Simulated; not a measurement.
# NaPd3O4: from the listed structure to its properties

This session takes NaPd3O4 and sets out to relax cell and atoms and compute bands, density of states and charges.

Program: an electronic-structure code. Level of theory: DFT PBEsol, scalar-relativistic, plane waves, PAW. These are calculated values, not measurements.

**Measured values to compare with.**

From “Bonding and Electronic Nature of the Anionic Framework in LaPd3S4”, 2022, arxiv:2207.03387, for a powder of NaPd3O4: lattice constant a 5.6479 ± 0.0006 Å.

The results are compared with them further down.

### Step 1. Starting point

The structure is cubic, space group Pm-3n (No. 223). Conventional cell: a = 5.669 Å, b = 5.669 Å, c = 5.669 Å, α = 90.00°, β = 90.00°, γ = 90.00°. Na (site symmetry m-3) is surrounded by 8 O at 2.45 Å. Pd (site symmetry -4m2) is surrounded by 4 O at 2.00 Å. Around O (site symmetry 32) lie 3 Pd at 2.00 Å and 2 Na at 2.45 Å.

Coordinates:

```
Na Pd O
1.0
     5.66916    0.00000    0.00000
     0.00000    5.66916    0.00000
     0.00000    0.00000    5.66916
Na Pd O
2 6 8
Cartesian
  2.8346 2.8346 2.8346
  0.0000 0.0000 0.0000
  4.2519 0.0000 2.8346
  0.0000 2.8346 1.4173
  0.0000 2.8346 4.2519
  1.4173 0.0000 2.8346
  2.8346 4.2519 0.0000
  2.8346 1.4173 0.0000
  4.2519 1.4173 1.4173
  1.4173 1.4173 4.2519
  1.4173 4.2519 1.4173
  4.2519 4.2519 4.2519
  1.4173 1.4173 1.4173
  4.2519 4.2519 1.4173
  4.2519 1.4173 4.2519
  1.4173 4.2519 4.2519
```

Source of the structure: the Materials Project (structure only).

### Step 2. Quick check of gap, pressure and forces

Contents of input.yaml:

```yaml
crystal:
  lattice:
    - [5.66916452, 0.0, 0.0]
    - [0.0, 5.66916452, 0.0]
    - [0.0, 0.0, 5.66916452]
  atoms:
    - { symbol: Na, position: [0.5, 0.5, 0.5] }
    - { symbol: Na, position: [0.0, 0.0, 0.0] }
    - { symbol: Pd, position: [0.75, 0.0, 0.5] }
    - { symbol: Pd, position: [0.0, 0.5, 0.25] }
    - { symbol: Pd, position: [0.0, 0.5, 0.75] }
    - { symbol: Pd, position: [0.25, 0.0, 0.5] }
    - { symbol: Pd, position: [0.5, 0.75, 0.0] }
    - { symbol: Pd, position: [0.5, 0.25, 0.0] }
    - { symbol: O, position: [0.75, 0.25, 0.25] }
    - { symbol: O, position: [0.25, 0.25, 0.75] }
    - { symbol: O, position: [0.25, 0.75, 0.25] }
    - { symbol: O, position: [0.75, 0.75, 0.75] }
    - { symbol: O, position: [0.25, 0.25, 0.25] }
    - { symbol: O, position: [0.75, 0.75, 0.25] }
    - { symbol: O, position: [0.75, 0.25, 0.75] }
    - { symbol: O, position: [0.25, 0.75, 0.75] }
basis:
  ecutwfc: 420
kpoints:
  mp_grid: { grid: [4, 4, 4] }
hamiltonian:
  xc: pbesol
scf:
  occupations: { method: gaussian, width: 0.1 }
output:
  forces: true
  stress: true
  eigenvalues: true
```

On the command line:

```bash
$ dft run input.yaml --threads 4 --pin off --max-ram 10240MiB --backend cpu --events-out ev --progress --plain --runs-dir out
```

Log (excerpt; [...] marks lines left out):

```text
[...]
SCF converged after 9 iterations
Free energy (F): -48870.846580 eV
[...]
E sigma→0 (E₀):  -48870.822545 eV
Entropy (-TS):   -0.048071 eV (-3.004 meV/atom)
Fermi energy:    12.286905 eV
[...]
--- Forces (eV/Å), atoms counted from 1 ---
  atom   1  Na     0.00000000    -0.00000000     0.00000000
  atom   2  Na     0.00000000    -0.00000000     0.00000000
  atom   3  Pd     0.00000000    -0.00000000     0.00000000
  atom   4  Pd    -0.00000000    -0.00000000     0.00000000
  atom   5  Pd    -0.00000000    -0.00000000     0.00000000
  atom   6  Pd     0.00000000     0.00000000     0.00000000
  atom   7  Pd    -0.00000000    -0.00000000     0.00000000
  atom   8  Pd     0.00000000     0.00000000     0.00000000
[...]
--- Stress (GPa, compression-positive) ---
       -2.604961       0.000000       0.000000
       -0.000000      -2.604961       0.000000
        0.000000       0.000000      -2.604961
  P = ⅓ Tr σ = -2.6050 GPa (-26.050 kbar)
--- Band table (eV; the first three rows and the last of 10) ---
[...]
```

Run time: 6.3 s. Hardware: 4 threads of Arm Neoverse N1, shared host; peak memory 0.72 GiB.

The probe gives pressure -2.6 GPa, largest force 0.00 eV/Å, gap on this mesh none (metal). The gap decides the next run's mesh: 6×6×6 points.

### Step 3. Relaxing cell and atoms

Changes to input.yaml since step 2:

```diff
@@ -25,3 +25,3 @@
 kpoints:
-  mp_grid: { grid: [4, 4, 4] }
+  mp_grid: { grid: [6, 6, 6] }
 hamiltonian:
@@ -34 +34,10 @@
   eigenvalues: true
+  write_density: true
+  write_potential: true
+  elf: true
+  volumetric_format: npy
+relax:
+  adjacent_minimum: "off"
+  f_tol: 0.005
+  max_steps: 80
+  cell: { stress_tol: 0.05 }
```

On the command line:

```bash
$ dft run input.yaml --threads 4 --pin off --max-ram 10240MiB --backend cpu --events-out ev --progress --plain --runs-dir out
```

Log:

```text
Warning: RAYON_NUM_THREADS=4 ignored (pool sized by the plan → 4); use --threads N
Engine: dft, aarch64-unknown-linux-gnu
Pseudopotentials: kind: paw
Pseudopotential: Na, paw, valence charge 9, recommended cutoff 420 eV (normal), Na.paw
Pseudopotential: Pd, paw, valence charge 18, recommended cutoff 420 eV (normal), Pd.paw
Pseudopotential: O, paw, valence charge 6, recommended cutoff 420 eV (normal), O.paw
Functional definition: PBEsol
  exchange = pbesol_x
  correlation = pbesol_c
Crystal: 16 atoms, lattice volume = 182.204 Å³
Basis set: ecut = 420 eV, 3575 PW (Γ), exchange–correlation on 80×80×80 points (8 copies of the dense FFT grid, shifted against one another)
Bands: 105, of which v1, the nominal top of the filled ones, is band 87 counted from 1 (86 counted from 0)
Symmetry: 48 space group operations
Space group: Pm-3n (ITA 223), of the structure as read, at distance tolerance 5.7e-5 Å
k-points: 20 of 216
Non-local potential: Na, projectors of the file, l = 0: 3, l = 1: 2, l = 2: 1
Non-local potential: Pd, projectors of the file, l = 0: 2, l = 1: 2, l = 2: 2, l = 3: 1
Non-local potential: O, projectors of the file, l = 0: 2, l = 1: 2, l = 2: 1
PAW form: soft (Blöchl's): semilocal exchange-correlation on the pseudo side does not see the compensation charge
PAW frozen core: Na, regenerated for the run's functional, and the local potential with it (the file was generated under x = pbe(κ = 0.804, μ = 0.2195149727645171), c = pbe(β = 0.06672455060314922))
PAW frozen core: Pd, regenerated for the run's functional, and the local potential with it (the file was generated under x = pbe(κ = 0.804, μ = 0.2195149727645171), c = pbe(β = 0.06672455060314922))
PAW frozen core: O, regenerated for the run's functional, and the local potential with it (the file was generated under x = pbe(κ = 0.804, μ = 0.2195149727645171), c = pbe(β = 0.06672455060314922))
PAW one-centre angular grid: Na, 110 points (default); XC on 64 Gauss nodes
PAW one-centre angular grid: Pd, 590 points (default); XC on 64 Gauss nodes
PAW one-centre angular grid: O, 110 points (default); XC on 64 Gauss nodes
Initial density: superposition of atomic densities (neutral atoms: chi_scale 0, normalization atom), corrected by the library's trained network
Initial wavefunctions: pseudopotential atomic-orbital guess
Functional: x = pbesol(κ = 0.804, μ = 0.12345679012345678), c = pbesol(β = 0.046)
SCF iter   1: F=—  HF=-48871.003186 eV  |F-HF|=—  |Δ(HF+E_count)|=         —  Δρ=2.07e-2  dr2=3.77e-1  ethr=1.77e-3  ⟨swp⟩=5.2  Hψ=7403  notcnv=0  defer=52
preconditioner: auto → Kerker (q_TF=auto, 2.707 Å⁻¹)  [metal: Δε(μ)=0.034 eV  Ē_g=12.492 eV  σ=0.100 eV  W_gap=0.19  n_scr=56 (ndim 8)  ℏωp=30.4 eV  f_vac=0.004  D(μ)=7.08/eV (n_scr^D=56)]
SCF iter   2: F=—  HF=-48870.896066 eV  |F-HF|=—  |Δ(HF+E_count)|=   1.07e-1  Δρ=8.67e-3  dr2=7.95e-2  ethr=2.16e-4  ⟨swp⟩=3.0  Hψ=3923  notcnv=0  defer=161
SCF iter   3: F=—  HF=-48870.869414 eV  |F-HF|=—  |Δ(HF+E_count)|=   2.67e-2  Δρ=1.56e-3  dr2=5.23e-3  ethr=4.57e-5  ⟨swp⟩=2.1  Hψ=2877  notcnv=0  defer=161
SCF iter   4: F=—  HF=-48870.868657 eV  |F-HF|=—  |Δ(HF+E_count)|=   7.57e-4  Δρ=5.32e-4  dr2=1.10e-3  ethr=3.01e-6  ⟨swp⟩=1.0  Hψ=1892  notcnv=0  defer=161
SCF iter   5: F=—  HF=-48870.868372 eV  |F-HF|=—  |Δ(HF+E_count)|=   2.85e-4  Δρ=2.24e-4  dr2=2.33e-4  ethr=6.32e-7  ⟨swp⟩=2.8  Hψ=3161  notcnv=0  defer=161
SCF iter   6: F=—  HF=-48870.868281 eV  |F-HF|=—  |Δ(HF+E_count)|=   9.08e-5  Δρ=9.21e-5  dr2=2.60e-5  ethr=1.34e-7  ⟨swp⟩=2.6  Hψ=3104  notcnv=0  defer=161
SCF iter   7: F=—  HF=-48870.867950 eV  |F-HF|=—  |Δ(HF+E_count)|=   3.31e-4  Δρ=3.50e-5  dr2=1.87e-6  ethr=1.50e-8  ⟨swp⟩=2.0  Hψ=3002  notcnv=0  defer=161
SCF iter   8: F=—  HF=-48870.867950 eV  |F-HF|=—  |Δ(HF+E_count)|=   7.24e-8  Δρ=1.18e-5  dr2=1.44e-7  ethr=1.07e-9  ⟨swp⟩=2.0  Hψ=3013  notcnv=0  defer=161
SCF iter   9: F=-48870.867950 eV  HF=-48870.867950 eV  |F-HF|=2.63e-9  |Δ(HF+E_count)|=   1.30e-8  Δρ=2.98e-6  dr2=1.42e-8  ethr=5.75e-11  ⟨swp⟩=13.1  Hψ=13259  notcnv=0
SCF 1 converged in 9 iterations: F = -48870.867950 eV  dr2 = 1.42e-8
relax step   1: F+E_penalty+E_count = -48870.86795044 eV  Δ(F+E_penalty+E_count) = +0.000e0 eV  max|allowed force component| = 1.178e-17 eV/Å  Δτ_max = 0.0000 Å  P = -2.480 GPa  Ω = 182.204 Å³  (9 SCF iters, dr2 threshold 1.00e-7 eV, accepted)
[... 12 lines left out ...]
relax step   2: F+E_penalty+E_count = -48870.89355336 eV  Δ(F+E_penalty+E_count) = -2.560e-2 eV  max|allowed force component| = 3.647e-17 eV/Å  Δτ_max = 0.0000 Å  P = -0.519 GPa  Ω = 180.276 Å³  energy of the carried Pulay correction = +7.441e-3 eV  (6 SCF iters, dr2 threshold 1.60e-6 eV, accepted)
[... 12 lines left out ...]
relax step   3: F+E_penalty+E_count = -48870.89630386 eV  Δ(F+E_penalty+E_count) = -2.750e-3 eV  max|allowed force component| = 2.591e-17 eV/Å  Δτ_max = 0.0000 Å  P = +0.013 GPa  Ω = 179.773 Å³  energy of the carried Pulay correction = +9.396e-3 eV  (6 SCF iters, dr2 threshold 6.73e-7 eV, accepted)
[... 10 lines left out ...]
relax step   4: F+E_penalty+E_count = -48870.88703908 eV  Δ(F+E_penalty+E_count) = +9.265e-3 eV  max|allowed force component| = 2.907e-17 eV/Å  Δτ_max = 0.0000 Å  P = -0.062 GPa  Ω = 179.773 Å³  stress off target by 6.19e-2 GPa  SCF on the basis re-selected at this cell (its energy is not comparable with the rows above)  (6 SCF iters)
[... 12 lines left out ...]
relax step   5: F+E_penalty+E_count = -48870.88727998 eV  Δ(F+E_penalty+E_count) = -2.409e-4 eV  max|allowed force component| = 3.793e-17 eV/Å  Δτ_max = 0.0000 Å  P = -0.000 GPa  Ω = 179.715 Å³  energy of the carried Pulay correction = +2.295e-4 eV  (6 SCF iters, dr2 threshold 9.59e-9 eV, accepted)
[... 16 lines left out ...]
relax step   6: F+E_penalty+E_count = -48870.88727998 eV  Δ(F+E_penalty+E_count) = -9.459e-11 eV  max|allowed force component| = 3.302e-17 eV/Å  Δτ_max = 0.0000 Å  P = -0.001 GPa  Ω = 179.715 Å³  stress off target by 1.45e-3 GPa  SCF on the basis re-selected at this cell (its energy is not comparable with the rows above)  (8 SCF iters)
basis re-selected at this cell: Δ(F+E_penalty+E_count) = -9.459e-11 eV, ΔP = -0.001 GPa vs the last step (what re-selecting the basis moved, of the pressure what is left beyond the Pulay correction that the steps carried, after the strain that the cell walked since its last selection, with what the two solves' SCF thresholds leave and, on support functions, any second-order correction that the steps lacked; it is no measure of the basis error at this ecutwfc). This SCF's stress stands 1.45e-3 GPa from its target on what of the cell is left free (relax.cell.stress_tol is 5.00e-2 GPa) and its largest allowed force component is 3.30e-17 eV/Å (relax.f_tol is 5.00e-3 eV/Å): within both
SCF converged after 8 iterations
Free energy (F): -48870.887280 eV
Harris-Foulkes:  -48870.887280 eV  (|F-HF|=0.00e0)
Internal energy: -48870.848037 eV  (E = F + TS)
E sigma→0 (E₀):  -48870.867658 eV
Entropy (-TS):   -0.039243 eV (-2.453 meV/atom)
Fermi energy:    12.631330 eV
--- Per-component energies (eV) ---
  E_band       = -1702.217602
  E_kinetic    = 4698.073543
  E_local      = -17137.555756  (includes V_loc(G=0)·N_el)
  E_nonlocal   = 1934.793110
  E_hartree    = 6616.267020
  E_xc         = -1658.781928
  E_vxc        = -2105.471546  (∫ρ·V_xc dr)
  E_paw        = -23824.946603  (= ΣΔE_a)
  E_vpaw       = -2324.611881  (= ΣTr[D̂ρ^β])
  E_aug_tail   = 0.020865  (compensation charges beyond the density's cutoff)
  E_ewald      = -19500.925121
  E_core_change = 2.206835  (= ΣΔE_core)
  E_smearing   = -0.039243  (= −TS)
  E_closure    = -0.000000  (closes the sum)
  Σ components = -48870.887280   (vs F -48870.887280, Δ=0.00e0)
--- Forces (eV/Å), atoms counted from 1 ---
  atom   1  Na     0.00000000     0.00000000     0.00000000
  atom   2  Na     0.00000000     0.00000000     0.00000000
  atom   3  Pd    -0.00000000    -0.00000000    -0.00000000
  atom   4  Pd     0.00000000     0.00000000    -0.00000000
  atom   5  Pd    -0.00000000    -0.00000000     0.00000000
  atom   6  Pd     0.00000000    -0.00000000     0.00000000
  atom   7  Pd     0.00000000    -0.00000000     0.00000000
  atom   8  Pd    -0.00000000     0.00000000    -0.00000000
  atom   9  O      0.00000000     0.00000000    -0.00000000
  atom  10  O     -0.00000000     0.00000000     0.00000000
  atom  11  O      0.00000000    -0.00000000    -0.00000000
  atom  12  O     -0.00000000    -0.00000000     0.00000000
  atom  13  O      0.00000000     0.00000000    -0.00000000
  atom  14  O      0.00000000    -0.00000000    -0.00000000
  atom  15  O     -0.00000000     0.00000000     0.00000000
  atom  16  O      0.00000000    -0.00000000     0.00000000
  max |Σ_I F_I| component: 9.36e-18 eV/Å
--- Stress (GPa, compression-positive) ---
       -0.001448       0.000000      -0.000000
        0.000000      -0.001448      -0.000000
       -0.000000      -0.000000      -0.001448
  P = ⅓ Tr σ = -0.0014 GPa (-0.014 kbar)
--- Band table (eV; the first three rows and the last of 20) ---
  k-point 0: bands = ["-72.1544", "-72.1521", "-72.1521", "-72.1406", "-72.1406", "-72.1406", "-38.0589", "-38.0589", "-38.0589", "-38.0363", "-38.0363", "-38.0363", "-38.0305", "-38.0305", "-38.0305", "-38.0244", "-38.0244", "-38.0244", "-37.6529", "-37.6529", "-37.6454", "-37.4911", "-37.4911", "-37.4911", "-36.7596", "-36.7592", "-8.9261", "-8.9261", "-8.9261", "-8.8826", "-8.8826", "-8.8826", "-6.3915", "-5.4367", "-5.4367", "-5.4367", "-5.3637", "-5.1950", "-5.1950", "-5.1950", "5.5473", "5.5473", "6.2023", "6.2093", "6.2093", "6.2363", "6.2363", "6.2363", "6.7862", "6.7862", "6.7862", "6.8554", "6.8554", "6.8554", "8.4302", "8.5222", "8.5222", "8.6279", "8.6279", "8.6279", "9.7165", "9.7165", "9.7165", "9.7602", "9.7602", "9.7602", "10.1550", "10.1550", "10.1550", "10.1987", "10.1987", "10.1987", "10.3893", "10.3893", "10.8623", "10.8623", "10.8623", "11.4389", "12.1894", "12.1894", "12.1894", "12.2123", "12.2123", "12.2123", "12.2301", "12.5097", "13.1660", "13.1660", "13.1660", "15.2664", "15.2664", "15.2664", "15.8803", "15.8803", "15.9503", "16.6879", "16.6879", "19.8275", "19.9684", "19.9684", "19.9684", "21.3166", "21.3166", "21.3254", "25.1025"]
[... 3 lines left out ...]
--- Relaxed structure (4 steps of the walk, 4 accepted, 2 SCFs on fresh bases) ---
  F+E_penalty+E_count = -48870.88727998 eV   max|allowed force component| = 3.302e-17 eV/Å   (the final SCF, on the basis selected at the relaxed cell)
  cell:  # Å, volume = 179.7146 Å³
    - [5.643230296117291, 2.8487713760727865e-34, -1.62500339057673e-34]
    - [2.8487713760727865e-34, 5.643230296117291, -1.6049416203226965e-35]
    - [9.429032019395842e-35, -1.6049416203226965e-35, 5.643230296117291]
  atoms:
    - { symbol: Na, position: [0.5, 0.5, 0.5] }
    - { symbol: Na, position: [7.142094193157858e-35, -1.0848488206340163e-35, -1.3532963753831573e-35] }
    - { symbol: Pd, position: [0.7500000000000001, -7.774196951128585e-36, 0.5] }
    - { symbol: Pd, position: [1.0631808730506332e-35, 0.5, 0.25] }
    - { symbol: Pd, position: [7.623869085119462e-36, 0.5, 0.7500000000000001] }
    - { symbol: Pd, position: [0.25, -1.909820502787916e-35, 0.5] }
    - { symbol: Pd, position: [0.5, 0.7500000000000001, -1.0701961734643927e-35] }
    - { symbol: Pd, position: [0.5, 0.25, -1.37099013800308e-35] }
    - { symbol: O, position: [0.7500000000000001, 0.25, 0.25] }
    - { symbol: O, position: [0.25, 0.25, 0.7500000000000001] }
    - { symbol: O, position: [0.25, 0.7500000000000001, 0.25] }
    - { symbol: O, position: [0.7500000000000001, 0.7500000000000001, 0.7500000000000001] }
    - { symbol: O, position: [0.25, 0.25, 0.25] }
    - { symbol: O, position: [0.7500000000000001, 0.7500000000000001, 0.25] }
    - { symbol: O, position: [0.7500000000000001, 0.25, 0.7500000000000001] }
    - { symbol: O, position: [0.25, 0.7500000000000001, 0.7500000000000001] }
```

Run time: 78 s. Hardware: 4 threads of Arm Neoverse N1, shared host; peak memory 0.83 GiB.

Relaxation path:

| step | E - E(step 1) (eV/cell) | largest force component (eV/Å) | pressure (GPa) | volume (Å³) |
| --- | --- | --- | --- | --- |
| 1 | 0.0000 | 0.0000 | -2.48 | 182.20 |
| 2 | -0.0256 | 0.0000 | -0.52 | 180.28 |
| 3 | -0.0284 | 0.0000 | 0.01 | 179.77 |
| 4 | -0.0191 | 0.0000 | -0.06 | 179.77 |
| 5 | -0.0193 | 0.0000 | 0.00 | 179.71 |
| 6 | -0.0193 | 0.0000 | 0.00 | 179.71 |

Step 1 is the start. Steps 4, 6 each repeat the geometry before them on a plane-wave basis chosen anew, so the energy can jump there without any move.

|  | before | after | change |
| --- | --- | --- | --- |
| a (Å) | 5.669 | 5.643 | -0.5 % |
| b (Å) | 5.669 | 5.643 | -0.5 % |
| c (Å) | 5.669 | 5.643 | -0.5 % |
| volume (Å³/atom) | 11.39 | 11.23 | -1.4 % |
| shortest distance (Å) | 2.004 | 1.995 | -0.5 % |
| space group (0.01 Å) | Pm-3n | Pm-3n | same |

Forces and stress were held to the start's 48 operations: a distortion of lower symmetry was not tested.

Density in a lattice plane of the grid's cell (edges 5.64 and 5.64 Å, at 0.250 of the third edge), which holds Pd and O.

Ten even steps from '0' (0.05 e/Å³) to '9' (13.63 e/Å³):
```
000000000147874100000000
000000000013431000000000
000001110000100001110000
000013431000000013431000
000024542000000024542000
000013431000000013431000
000001110000000001110000
000000000000000000000000
000000000000000000000000
000000000000000000000000
000000000000000000000000
000000000000000000000000
000001110000000001110000
000013431000000013431000
000024542000000024542000
000013431000000013431000
000001110000100001110000
000000000013431000000000
000000000147874100000000
000000000269996200000000
```
Columns run along the first of these edges and rows up along the second, over one cell in 24 and 20 even steps from the bottom left corner. Atoms in the plane (fractional): Pd at (0.50, 1.00), O at (0.75, 0.25), O at (0.25, 0.75), O at (0.25, 0.25), O at (0.75, 0.75).

ELF in the same plane.

Values, 12 rows by 12 columns:
```
0.05 0.12 0.40 0.44 0.22 0.35 0.55 0.35 0.22 0.44 0.40 0.12
0.08 0.37 0.82 0.78 0.74 0.19 0.31 0.19 0.74 0.78 0.82 0.37
0.08 0.44 0.78 0.34 0.77 0.44 0.09 0.44 0.77 0.34 0.78 0.44
0.07 0.26 0.71 0.77 0.82 0.40 0.05 0.40 0.82 0.77 0.71 0.26
0.05 0.08 0.25 0.44 0.36 0.11 0.03 0.11 0.36 0.44 0.25 0.08
0.04 0.05 0.07 0.09 0.08 0.05 0.03 0.05 0.08 0.09 0.07 0.05
0.05 0.08 0.25 0.44 0.36 0.11 0.03 0.11 0.36 0.44 0.25 0.08
0.07 0.26 0.71 0.77 0.82 0.40 0.05 0.40 0.82 0.77 0.71 0.26
0.08 0.44 0.78 0.34 0.77 0.44 0.09 0.44 0.77 0.34 0.78 0.44
0.08 0.37 0.82 0.78 0.74 0.19 0.31 0.19 0.74 0.78 0.82 0.37
0.05 0.12 0.40 0.44 0.22 0.35 0.55 0.35 0.22 0.44 0.40 0.12
0.03 0.03 0.04 0.08 0.34 0.58 0.26 0.58 0.34 0.08 0.04 0.03
```
Columns run along the first of these edges and rows up along the second, over one cell in 12 and 12 even steps from the bottom left corner. Atoms in the plane (fractional): Pd at (0.50, 1.00), O at (0.75, 0.25), O at (0.25, 0.75), O at (0.25, 0.25), O at (0.75, 0.75).

Both are smooth fields of the valence electrons: close to the nuclei they are not physical.

Outside the cores ELF peaks at 0.88 in the shell around O, 0.6 Å from O.

[end of part 1 of 2]
